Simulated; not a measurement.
# RuN (doublet): PBE, BLYP, r2SCAN, B97M-V, PBE0, B3LYP, wB97M-V over vertical spin and charge gaps, def2-QZVPP

Aim: run RuN (doublet) with these functionals over vertical spin and charge gaps, and hold them against the top wave-function level at the same points.

Program: an electronic-structure code, Gaussian basis. Level of theory: def2-QZVPP, all electrons in the functionals. These are calculated values, not measurements.

The runs, in order: PBE, BLYP, r2SCAN, B97M-V, PBE0, B3LYP, wB97M-V, at charge 0, doublet; charge 0, quartet; charge 1, singlet; charge 1, triplet.

2 further runs of the same task are left out: 2 set aside as unsound or not needed.

## Step 1: The system

The geometry is a PBE0/def2-TZVP stationary point (not a proven minimum). No spin-orbit coupling is included. Elements past krypton take def2 core potentials.

2 atoms, charge 0, spin multiplicity 2.

Atoms are counted from 1 here; the program's logs count them from 0.

Bond lengths: Ru1–N2 1.541 Å.

Geometry (Å):

```xyz
2
NRu
Ru    0.0000    0.0000    0.0000
N     0.0000    0.0000    1.5408
```

No dispersion term is added; B97M-V, wB97M-V hold VV10 nonlocal correlation. B3LYP takes the VWN-RPA correlation.

The geometry shown and the zero of energy belong to the point charge 0, doublet. The yardstick, UCCSD(T), and other wave-function levels (R restricted, U unrestricted, valence and pair active spaces) come from earlier runs.

## Step 2: PBE, charge 0, doublet

in.yaml reads:

```yaml
crystal:
  periodic: [false, false, false]
  atoms:
    - {symbol: Ru, position_ang: [0.000000, 0.000000, 0.000000]}
    - {symbol: N, position_ang: [0.000000, 0.000000, 1.540800]}
basis:
  gaussian: {orbitals: "def2-QZVPP.json"}
magnetization: {spin_polarized: true, initial_magnetization: 1}
hamiltonian: {xc: {name: PBE}}
output: {orbitals: {seedname: orbitals}}
```

On the command line:

```console
$ dft run in.yaml --threads 2 --pin off --events-out ev --progress --plain --max-ram 23808MiB --backend cuda --devices 0, --max-vram 18GiB
```

Log, shortened:

```text
Functional definition: PBE
  name "PBE"
  cite "Perdew, Burke & Ernzerhof, Phys. Rev. Lett. 77, 3865 (1996) doi:10.1103/PhysRevLett.77.3865"
  parent pbe
[...]
562 factors; their error is unknown
[...]
mean field -4070.18044976 eV, -149.5763726611 hartree, gradient 1.2e-5 eV, S^2 0.752149; 11 other end points of the search recorded, 0 dependent functions left out
reference -4070.18049372 eV, -149.5763742768 hartree; 12, 11 occupied and 133, 134 virtual orbitals, 562 factors
Total energy: -4070.18049372 eV, -149.5763742768 hartree
```

It took 16 s on 1 × H100 (card shared with other runs) with 2 threads of AMD EPYC 7R13, shared host; peak host memory 0.82 GiB.

From the report: ⟨S²⟩ of the determinant 0.752 (pure doublet: 0.75).

## Step 3: PBE, charge 0, quartet

Changes to in.yaml since step 2:

```diff
@@ -7,3 +7,3 @@
   gaussian: {orbitals: "def2-QZVPP.json"}
-magnetization: {spin_polarized: true, initial_magnetization: 1}
+magnetization: {spin_polarized: true, initial_magnetization: 3}
 hamiltonian: {xc: {name: PBE}}
```

Same command.

Log, shortened:

```text
Functional definition: PBE
  name "PBE"
  cite "Perdew, Burke & Ernzerhof, Phys. Rev. Lett. 77, 3865 (1996) doi:10.1103/PhysRevLett.77.3865"
  parent pbe
[...]
562 factors; their error is unknown
[...]
mean field -4069.13317777 eV, -149.5378861254 hartree, gradient 2.0e-6 eV, S^2 3.757667; 14 other end points of the search recorded, 0 dependent functions left out
reference -4069.13322960 eV, -149.5378880302 hartree; 13, 10 occupied and 132, 135 virtual orbitals, 562 factors
Total energy: -4069.13322960 eV, -149.5378880302 hartree
```

Run time: 20 s. Hardware: 1 × H100 (card shared with other runs) with 2 threads of AMD EPYC 7R13, shared host; peak host memory 0.81 GiB.

From the report: ⟨S²⟩ of the determinant 3.758 (pure quartet: 3.75).

From charge 0, doublet: +24.2 kcal/mol.

## Step 4: PBE, charge 1, singlet

Changes to in.yaml since step 3:

```diff
@@ -7,3 +7,4 @@
   gaussian: {orbitals: "def2-QZVPP.json"}
-magnetization: {spin_polarized: true, initial_magnetization: 3}
+total_charge: 1
+magnetization: {spin_polarized: true, initial_magnetization: 0}
 hamiltonian: {xc: {name: PBE}}
```

The command is unchanged.

Log, shortened:

```text
Functional definition: PBE
  name "PBE"
  cite "Perdew, Burke & Ernzerhof, Phys. Rev. Lett. 77, 3865 (1996) doi:10.1103/PhysRevLett.77.3865"
  parent pbe
[...]
562 factors; their error is unknown
[...]
mean field -4062.46581047 eV, -149.2928648964 hartree, gradient 9.2e-6 eV, S^2 0.000000; 7 other end points of the search recorded, 0 dependent functions left out
reference -4062.46584027 eV, -149.2928659916 hartree; 11, 11 occupied and 134, 134 virtual orbitals, 562 factors
Total energy: -4062.46584027 eV, -149.2928659916 hartree
```

Run time: 7.5 s. Hardware: 1 × H100 (card shared with other runs) with 2 threads of AMD EPYC 7R13, shared host; peak host memory 0.8 GiB.

From the report: ⟨S²⟩ of the determinant 0.000 (pure singlet: 0.00).

From charge 0, doublet: +177.9 kcal/mol.

## Step 5: PBE, charge 1, triplet

Changes to in.yaml since step 4:

```diff
@@ -8,3 +8,3 @@
 total_charge: 1
-magnetization: {spin_polarized: true, initial_magnetization: 0}
+magnetization: {spin_polarized: true, initial_magnetization: 2}
 hamiltonian: {xc: {name: PBE}}
```

Same command.

Log, shortened:

```text
Functional definition: PBE
  name "PBE"
  cite "Perdew, Burke & Ernzerhof, Phys. Rev. Lett. 77, 3865 (1996) doi:10.1103/PhysRevLett.77.3865"
  parent pbe
[...]
562 factors; their error is unknown
[...]
mean field -4061.42022110 eV, -149.2544401961 hartree, gradient 7.2e-6 eV, S^2 2.014285; 9 other end points of the search recorded, 0 dependent functions left out
reference -4061.42026236 eV, -149.2544417123 hartree; 12, 10 occupied and 133, 135 virtual orbitals, 562 factors
Total energy: -4061.42026236 eV, -149.2544417123 hartree
```

It took 3.9 s on 1 × H100 (card shared with other runs) with 2 threads of AMD EPYC 7R13, shared host; peak host memory 0.8 GiB.

From the report: ⟨S²⟩ of the determinant 2.014 (pure triplet: 2.00).

From charge 0, doublet: +202.0 kcal/mol.

## Step 6: BLYP, charge 0, doublet

in.yaml reads:

```yaml
crystal:
  periodic: [false, false, false]
  atoms:
    - {symbol: Ru, position_ang: [0.000000, 0.000000, 0.000000]}
    - {symbol: N, position_ang: [0.000000, 0.000000, 1.540800]}
basis:
  gaussian: {orbitals: "def2-QZVPP.json"}
magnetization: {spin_polarized: true, initial_magnetization: 1}
hamiltonian: {xc: {name: BLYP}}
```

Launched as before.

Log, shortened:

```text
Functional definition: BLYP
  name "BLYP"
  cite "Becke, Phys. Rev. A 38, 3098 (1988) doi:10.1103/PhysRevA.38.3098"
  cite "Lee, Yang & Parr, Phys. Rev. B 37, 785 (1988) doi:10.1103/PhysRevB.37.785"
[...]
562 factors; their error is unknown
[...]
mean field -4070.41597786 eV, -149.5850281595 hartree, gradient 1.4e-5 eV, S^2 0.751214; 9 other end points of the search recorded, 0 dependent functions left out
reference -4070.41623087 eV, -149.5850374572 hartree; 12, 11 occupied and 133, 134 virtual orbitals, 562 factors
Total energy: -4070.41623087 eV, -149.5850374572 hartree
```

Wall time 16 s (1 × H100 (card shared with other runs) with 2 threads of AMD EPYC 7R13, shared host); peak host memory 0.81 GiB.

From the report: ⟨S²⟩ of the determinant 0.751 (pure doublet: 0.75).

## Step 7: BLYP, charge 0, quartet

Changes to in.yaml since step 6:

```diff
@@ -7,3 +7,3 @@
   gaussian: {orbitals: "def2-QZVPP.json"}
-magnetization: {spin_polarized: true, initial_magnetization: 1}
+magnetization: {spin_polarized: true, initial_magnetization: 3}
 hamiltonian: {xc: {name: BLYP}}
```

The command is unchanged.

Log, shortened:

```text
Functional definition: BLYP
  name "BLYP"
  cite "Becke, Phys. Rev. A 38, 3098 (1988) doi:10.1103/PhysRevA.38.3098"
  cite "Lee, Yang & Parr, Phys. Rev. B 37, 785 (1988) doi:10.1103/PhysRevB.37.785"
[...]
562 factors; their error is unknown
[...]
mean field -4069.28751862 eV, -149.5435580471 hartree, gradient 1.9e-6 eV, S^2 3.755919; 16 other end points of the search recorded, 0 dependent functions left out
reference -4069.28778198 eV, -149.5435677255 hartree; 13, 10 occupied and 132, 135 virtual orbitals, 562 factors
Total energy: -4069.28778198 eV, -149.5435677255 hartree
```

Wall time 13 s (1 × H100 (card shared with other runs) with 2 threads of AMD EPYC 7R13, shared host); peak host memory 0.81 GiB.

From the report: ⟨S²⟩ of the determinant 3.756 (pure quartet: 3.75).

From charge 0, doublet: +26.0 kcal/mol.

## Step 8: BLYP, charge 1, singlet

Changes to in.yaml since step 7:

```diff
@@ -7,3 +7,4 @@
   gaussian: {orbitals: "def2-QZVPP.json"}
-magnetization: {spin_polarized: true, initial_magnetization: 3}
+total_charge: 1
+magnetization: {spin_polarized: true, initial_magnetization: 0}
 hamiltonian: {xc: {name: BLYP}}
```

The command is unchanged.

Log, shortened:

```text
Functional definition: BLYP
  name "BLYP"
  cite "Becke, Phys. Rev. A 38, 3098 (1988) doi:10.1103/PhysRevA.38.3098"
  cite "Lee, Yang & Parr, Phys. Rev. B 37, 785 (1988) doi:10.1103/PhysRevB.37.785"
[...]
562 factors; their error is unknown
[...]
mean field -4062.72675595 eV, -149.3024544661 hartree, gradient 3.7e-6 eV, S^2 0.000000; 7 other end points of the search recorded, 0 dependent functions left out
reference -4062.72698932 eV, -149.3024630422 hartree; 11, 11 occupied and 134, 134 virtual orbitals, 562 factors
Total energy: -4062.72698932 eV, -149.3024630422 hartree
```

It took 11 s on 1 × H100 (card shared with other runs) with 2 threads of AMD EPYC 7R13, shared host; peak host memory 0.81 GiB.

From the report: ⟨S²⟩ of the determinant 0.000 (pure singlet: 0.00).

From charge 0, doublet: +177.3 kcal/mol.

## Step 9: BLYP, charge 1, triplet

Changes to in.yaml since step 8:

```diff
@@ -8,3 +8,3 @@
 total_charge: 1
-magnetization: {spin_polarized: true, initial_magnetization: 0}
+magnetization: {spin_polarized: true, initial_magnetization: 2}
 hamiltonian: {xc: {name: BLYP}}
```

Launched as before.

Log, shortened:

```text
Functional definition: BLYP
  name "BLYP"
  cite "Becke, Phys. Rev. A 38, 3098 (1988) doi:10.1103/PhysRevA.38.3098"
  cite "Lee, Yang & Parr, Phys. Rev. B 37, 785 (1988) doi:10.1103/PhysRevB.37.785"
[...]
562 factors; their error is unknown
[...]
mean field -4061.68458154 eV, -149.2641552628 hartree, gradient 2.1e-5 eV, S^2 2.011466; 9 other end points of the search recorded, 0 dependent functions left out
reference -4061.68483006 eV, -149.2641643960 hartree; 12, 10 occupied and 133, 135 virtual orbitals, 562 factors
Total energy: -4061.68483006 eV, -149.2641643960 hartree
```

Run time: 4.8 s. Hardware: 1 × H100 (card shared with other runs) with 2 threads of AMD EPYC 7R13, shared host; peak host memory 0.79 GiB.

From the report: ⟨S²⟩ of the determinant 2.011 (pure triplet: 2.00).

From charge 0, doublet: +201.4 kcal/mol.

## Step 10: r2SCAN, charge 0, doublet

in.yaml reads:

```yaml
crystal:
  periodic: [false, false, false]
  atoms:
    - {symbol: Ru, position_ang: [0.000000, 0.000000, 0.000000]}
    - {symbol: N, position_ang: [0.000000, 0.000000, 1.540800]}
basis:
  gaussian: {orbitals: "def2-QZVPP.json"}
magnetization: {spin_polarized: true, initial_magnetization: 1}
hamiltonian: {xc: {name: r2SCAN}}
```

Same command.

Log, shortened:

```text
Functional definition: r2SCAN
  name "r2SCAN"
  cite "Furness, Kaplan, Ning, Perdew & Sun, J. Phys. Chem. Lett. 11, 8208 (2020) doi:10.1021/acs.jpclett.0c02405"
  cite "Furness, Kaplan, Ning, Perdew & Sun, J. Phys. Chem. Lett. 11, 9248 (2020) doi:10.1021/acs.jpclett.0c03077"
  parent r2scan
[...]
562 factors; their error is unknown
[...]
mean field -4070.84877274 eV, -149.6009330779 hartree, gradient 9.2e-6 eV, S^2 0.753505; 9 other end points of the search recorded, 0 dependent functions left out
reference -4070.84879374 eV, -149.6009338495 hartree; 12, 11 occupied and 133, 134 virtual orbitals, 562 factors
Total energy: -4070.84879374 eV, -149.6009338495 hartree
```

Run time: 8 s. Hardware: 1 × H100 (card shared with other runs) with 2 threads of AMD EPYC 7R13, shared host; peak host memory 0.84 GiB.

From the report: ⟨S²⟩ of the determinant 0.754 (pure doublet: 0.75).

## Step 11: r2SCAN, charge 0, quartet

Changes to in.yaml since step 10:

```diff
@@ -7,3 +7,3 @@
   gaussian: {orbitals: "def2-QZVPP.json"}
-magnetization: {spin_polarized: true, initial_magnetization: 1}
+magnetization: {spin_polarized: true, initial_magnetization: 3}
 hamiltonian: {xc: {name: r2SCAN}}
```

The command is unchanged.

Log, shortened:

```text
Functional definition: r2SCAN
  name "r2SCAN"
  cite "Furness, Kaplan, Ning, Perdew & Sun, J. Phys. Chem. Lett. 11, 8208 (2020) doi:10.1021/acs.jpclett.0c02405"
  cite "Furness, Kaplan, Ning, Perdew & Sun, J. Phys. Chem. Lett. 11, 9248 (2020) doi:10.1021/acs.jpclett.0c03077"
  parent r2scan
[...]
562 factors; their error is unknown
[...]
mean field -4070.24534332 eV, -149.5787574557 hartree, gradient 2.1e-6 eV, S^2 3.767107; 11 other end points of the search recorded, 0 dependent functions left out
reference -4070.24536410 eV, -149.5787582193 hartree; 13, 10 occupied and 132, 135 virtual orbitals, 562 factors
Total energy: -4070.24536410 eV, -149.5787582193 hartree
```

Wall time 11 s (1 × H100 (card shared with other runs) with 2 threads of AMD EPYC 7R13, shared host); peak host memory 0.83 GiB.

From the report: ⟨S²⟩ of the determinant 3.767 (pure quartet: 3.75).

From charge 0, doublet: +13.9 kcal/mol.

## Step 12: r2SCAN, charge 1, singlet

Changes to in.yaml since step 11:

```diff
@@ -7,3 +7,4 @@
   gaussian: {orbitals: "def2-QZVPP.json"}
-magnetization: {spin_polarized: true, initial_magnetization: 3}
+total_charge: 1
+magnetization: {spin_polarized: true, initial_magnetization: 0}
 hamiltonian: {xc: {name: r2SCAN}}
```

Launched as before.

Log, shortened:

```text
Functional definition: r2SCAN
  name "r2SCAN"
  cite "Furness, Kaplan, Ning, Perdew & Sun, J. Phys. Chem. Lett. 11, 8208 (2020) doi:10.1021/acs.jpclett.0c02405"
  cite "Furness, Kaplan, Ning, Perdew & Sun, J. Phys. Chem. Lett. 11, 9248 (2020) doi:10.1021/acs.jpclett.0c03077"
  parent r2scan
[...]
562 factors; their error is unknown
[...]
mean field -4063.12947268 eV, -149.3172540328 hartree, gradient 1.1e-5 eV, S^2 0.148144; 12 other end points of the search recorded, 0 dependent functions left out
reference -4063.12948480 eV, -149.3172544782 hartree; 11, 11 occupied and 134, 134 virtual orbitals, 562 factors
Total energy: -4063.12948480 eV, -149.3172544782 hartree
```

Wall time 13 s (1 × H100 (card shared with other runs) with 2 threads of AMD EPYC 7R13, shared host); peak host memory 0.84 GiB.

From the report: ⟨S²⟩ of the determinant 0.148 (pure singlet: 0.00).

From charge 0, doublet: +178.0 kcal/mol.

## Step 13: r2SCAN, charge 1, triplet

Changes to in.yaml since step 12:

```diff
@@ -8,3 +8,3 @@
 total_charge: 1
-magnetization: {spin_polarized: true, initial_magnetization: 0}
+magnetization: {spin_polarized: true, initial_magnetization: 2}
 hamiltonian: {xc: {name: r2SCAN}}
```

The command is unchanged.

Log, shortened:

```text
Functional definition: r2SCAN
  name "r2SCAN"
  cite "Furness, Kaplan, Ning, Perdew & Sun, J. Phys. Chem. Lett. 11, 8208 (2020) doi:10.1021/acs.jpclett.0c02405"
  cite "Furness, Kaplan, Ning, Perdew & Sun, J. Phys. Chem. Lett. 11, 9248 (2020) doi:10.1021/acs.jpclett.0c03077"
  parent r2scan
[...]
562 factors; their error is unknown
[...]
mean field -4062.40995487 eV, -149.2908122413 hartree, gradient 1.8e-5 eV, S^2 2.032400; 7 other end points of the search recorded, 0 dependent functions left out
reference -4062.40996972 eV, -149.2908127867 hartree; 12, 10 occupied and 133, 135 virtual orbitals, 562 factors
Total energy: -4062.40996972 eV, -149.2908127867 hartree
```

Wall time 5.5 s (1 × H100 (card shared with other runs) with 2 threads of AMD EPYC 7R13, shared host); peak host memory 0.83 GiB.

From the report: ⟨S²⟩ of the determinant 2.032 (pure triplet: 2.00).

From charge 0, doublet: +194.6 kcal/mol.

## Step 14: B97M-V, charge 0, doublet

in.yaml reads:

```yaml
crystal:
  periodic: [false, false, false]
  atoms:
    - {symbol: Ru, position_ang: [0.000000, 0.000000, 0.000000]}
    - {symbol: N, position_ang: [0.000000, 0.000000, 1.540800]}
basis:
  gaussian: {orbitals: "def2-QZVPP.json"}
magnetization: {spin_polarized: true, initial_magnetization: 1}
hamiltonian: {xc: {name: B97M-V}}
```

Same command.

Log, shortened:

```text
Functional definition: B97M-V
  name "B97M-V"
  cite "Mardirossian & Head-Gordon, J. Chem. Phys. 142, 074111 (2015) doi:10.1063/1.4907719"
  cite "Becke, J. Chem. Phys. 107, 8554 (1997) doi:10.1063/1.475007"
  cite "Vydrov & Van Voorhis, J. Chem. Phys. 133, 244103 (2010) doi:10.1063/1.3521275"
  # Of w^i u^j: cxij and so on, Table III.
[...]
  gx(w, u) = cx00 + cx01*u + cx02*u^2 + (cx10 + cx11*u)*w
[...]
  gos(w, u) = cos00 + cos01*u + cos03*u^3 + cos10*w + cos32*w^3*u^2
[...]
      + integral(e_c_pw_mod_opposite_spin*gos(b97_w_opposite, b97_u_opposite)) + vv10(b, c)
562 factors; their error is unknown
[...]
mean field -4070.00099442 eV, -149.5697777992 hartree, gradient 3.1e-6 eV, S^2 0.752382; 11 other end points of the search recorded, 0 dependent functions left out
reference -4070.00105556 eV, -149.5697800461 hartree; 12, 11 occupied and 133, 134 virtual orbitals, 562 factors
Total energy: -4070.00105556 eV, -149.5697800461 hartree
```

Wall time 9.5 s (1 × H100 (card shared with other runs) with 2 threads of AMD EPYC 7R13, shared host); peak host memory 0.9 GiB.

From the report: ⟨S²⟩ of the determinant 0.752 (pure doublet: 0.75).

## Step 15: B97M-V, charge 0, quartet

Changes to in.yaml since step 14:

```diff
@@ -7,3 +7,3 @@
   gaussian: {orbitals: "def2-QZVPP.json"}
-magnetization: {spin_polarized: true, initial_magnetization: 1}
+magnetization: {spin_polarized: true, initial_magnetization: 3}
 hamiltonian: {xc: {name: B97M-V}}
```

Launched as before.

Log, shortened:

```text
Functional definition: B97M-V
  name "B97M-V"
  cite "Mardirossian & Head-Gordon, J. Chem. Phys. 142, 074111 (2015) doi:10.1063/1.4907719"
  cite "Becke, J. Chem. Phys. 107, 8554 (1997) doi:10.1063/1.475007"
  cite "Vydrov & Van Voorhis, J. Chem. Phys. 133, 244103 (2010) doi:10.1063/1.3521275"
  # Of w^i u^j: cxij and so on, Table III.
[...]
  gx(w, u) = cx00 + cx01*u + cx02*u^2 + (cx10 + cx11*u)*w
[...]
  gos(w, u) = cos00 + cos01*u + cos03*u^3 + cos10*w + cos32*w^3*u^2
[...]
      + integral(e_c_pw_mod_opposite_spin*gos(b97_w_opposite, b97_u_opposite)) + vv10(b, c)
562 factors; their error is unknown
[...]
mean field -4069.35519866 eV, -149.5460452429 hartree, gradient 4.2e-6 eV, S^2 3.770328; 9 other end points of the search recorded, 0 dependent functions left out
reference -4069.35527239 eV, -149.5460479523 hartree; 13, 10 occupied and 132, 135 virtual orbitals, 562 factors
Total energy: -4069.35527239 eV, -149.5460479523 hartree
```

Run time: 27 s. Hardware: 1 × H100 (card shared with other runs) with 2 threads of AMD EPYC 7R13, shared host; peak host memory 0.9 GiB.

From the report: ⟨S²⟩ of the determinant 3.770 (pure quartet: 3.75).

From charge 0, doublet: +14.9 kcal/mol.

## Step 16: B97M-V, charge 1, singlet

Changes to in.yaml since step 15:

```diff
@@ -7,3 +7,4 @@
   gaussian: {orbitals: "def2-QZVPP.json"}
-magnetization: {spin_polarized: true, initial_magnetization: 3}
+total_charge: 1
+magnetization: {spin_polarized: true, initial_magnetization: 0}
 hamiltonian: {xc: {name: B97M-V}}
```

The command is unchanged.

Log, shortened:

```text
Functional definition: B97M-V
  name "B97M-V"
  cite "Mardirossian & Head-Gordon, J. Chem. Phys. 142, 074111 (2015) doi:10.1063/1.4907719"
  cite "Becke, J. Chem. Phys. 107, 8554 (1997) doi:10.1063/1.475007"
  cite "Vydrov & Van Voorhis, J. Chem. Phys. 133, 244103 (2010) doi:10.1063/1.3521275"
  # Of w^i u^j: cxij and so on, Table III.
[...]
  gx(w, u) = cx00 + cx01*u + cx02*u^2 + (cx10 + cx11*u)*w
[...]
  gos(w, u) = cos00 + cos01*u + cos03*u^3 + cos10*w + cos32*w^3*u^2
[...]
      + integral(e_c_pw_mod_opposite_spin*gos(b97_w_opposite, b97_u_opposite)) + vv10(b, c)
562 factors; their error is unknown
[...]
mean field -4062.39371065 eV, -149.2902152770 hartree, gradient 1.2e-5 eV, S^2 0.000000; 3 other end points of the search recorded, 0 dependent functions left out
reference -4062.39375397 eV, -149.2902168691 hartree; 11, 11 occupied and 134, 134 virtual orbitals, 562 factors
Total energy: -4062.39375397 eV, -149.2902168691 hartree
```

It took 11 s on 1 × H100 (card shared with other runs) with 2 threads of AMD EPYC 7R13, shared host; peak host memory 0.91 GiB.

From the report: ⟨S²⟩ of the determinant 0.000 (pure singlet: 0.00).

From charge 0, doublet: +175.4 kcal/mol.

## Step 17: B97M-V, charge 1, triplet

Changes to in.yaml since step 16:

```diff
@@ -8,3 +8,3 @@
 total_charge: 1
-magnetization: {spin_polarized: true, initial_magnetization: 0}
+magnetization: {spin_polarized: true, initial_magnetization: 2}
 hamiltonian: {xc: {name: B97M-V}}
```

Launched as before.

Log, shortened:

```text
Functional definition: B97M-V
  name "B97M-V"
  cite "Mardirossian & Head-Gordon, J. Chem. Phys. 142, 074111 (2015) doi:10.1063/1.4907719"
  cite "Becke, J. Chem. Phys. 107, 8554 (1997) doi:10.1063/1.475007"
  cite "Vydrov & Van Voorhis, J. Chem. Phys. 133, 244103 (2010) doi:10.1063/1.3521275"
  # Of w^i u^j: cxij and so on, Table III.
[...]
  gx(w, u) = cx00 + cx01*u + cx02*u^2 + (cx10 + cx11*u)*w
[...]
  gos(w, u) = cos00 + cos01*u + cos03*u^3 + cos10*w + cos32*w^3*u^2
[...]
      + integral(e_c_pw_mod_opposite_spin*gos(b97_w_opposite, b97_u_opposite)) + vv10(b, c)
562 factors; their error is unknown
[...]
mean field -4061.64320524 eV, -149.2626347119 hartree, gradient 2.1e-5 eV, S^2 2.036790; 6 other end points of the search recorded, 0 dependent functions left out
reference -4061.64326134 eV, -149.2626367737 hartree; 12, 10 occupied and 133, 135 virtual orbitals, 562 factors
Total energy: -4061.64326134 eV, -149.2626367737 hartree
```

Run time: 14 s. Hardware: 1 × H100 (card shared with other runs) with 2 threads of AMD EPYC 7R13, shared host; peak host memory 0.89 GiB.

From the report: ⟨S²⟩ of the determinant 2.037 (pure triplet: 2.00).

From charge 0, doublet: +192.7 kcal/mol.

(Continued in part 2 of 2.)
